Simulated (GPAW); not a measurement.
Runs of GPAW 26.7.0 on Ga. The structure is cubic, space group I-43d (No. 220). Conventional cell: a = 5.985 Å, b = 5.985 Å, c = 5.985 Å, α = 90.00°, β = 90.00°, γ = 90.00°. Ga (site symmetry -4) is surrounded by 8 Ga at 2.80 Å. This isn't the form of Ga at room conditions, which is orthorhombic.

```tsv
task	level	potentials or basis	cell	band path	band points	optimizer	fmax	max steps	gap on the mesh (eV)	pressure (GPa)	V0 of scaled cells (Å³/atom)	relaxed volume (Å³/atom)	B0 (GPa)
band structure	LDA	the program's PAW data sets (release 1.2.1) made for this functional, pw	as given	GHNGPH,PN	60	-	-	-	-	-2.1	-	-	-
equation of state	LDA	the program's PAW data sets (release 1.2.1) made for this functional, pw	as given	-	-	-	-	-	-	-	17.24	-	66
relaxation of cell and atoms	PBEsol+D4	PAW data sets generated in the run's folder for this functional, pw	relaxed	-	-	BFGS	0.02 eV/Å	60	none	0.0	-	17.14	-
relaxation of cell and atoms	PBEsol+D3	PAW data sets generated in the run's folder for this functional, pw	relaxed	-	-	BFGS	0.02 eV/Å	60	none	0.1	-	(a)	-
relaxation of cell and atoms	PBEsol+D3(BJ)+ATM	PAW data sets generated in the run's folder for this functional, pw	relaxed	-	-	BFGS	0.02 eV/Å	60	none	0.0	-	17.11	-
relaxation of cell and atoms	PBEsol+D3(BJ)	PAW data sets generated in the run's folder for this functional, pw	relaxed	-	-	BFGS	0.02 eV/Å	60	none	0.0	-	17.03	-
equation of state	PBEsol	PAW data sets generated in the run's folder for this functional, pw	as given	-	-	-	-	-	-	-	17.84	-	(b)
relaxation of cell and atoms	PBEsol	PAW data sets generated in the run's folder for this functional, pw	relaxed	-	-	BFGS	0.02 eV/Å	60	none	-0.1	-	17.86	-
```

Alike in all rows: no spin polarisation; k mesh 6 × 6 × 6; cutoff (eV) 600; smearing fermi-dirac 0.05 eV.

Task: Fill in the values left out.

Result: (a) 17.40; (b) 61.

Caveats: the real-space grid changes only in steps as the cell moves (some runs); pairwise dispersion overbinds metals, which lowers pressure and volume (some runs).

A k mesh can miss the band edges, and the runs leave out spin-orbit coupling on Ga.

A gap of «none» marks a metal or a gap under the smearing width.

Not every run made on this cell is shown here.

Cost: 8 timed runs behind this (inputs of 6 atoms) took 62 s to 6.1 min of wall time each (median 3.4 min), on one thread of Arm Neoverse V1. Among them: PBEsol cell relaxation, 62 s; LDA band structure, 2 min; PBEsol+D3 cell relaxation, 2.6 min; PBEsol+D3(BJ) cell relaxation, 3.5 min; LDA equation of state, 5.6 min; PBEsol equation of state, 6.1 min. The times give a sense of scale, and aren't a controlled comparison. The hosts were shared with other jobs, which can slow a run.
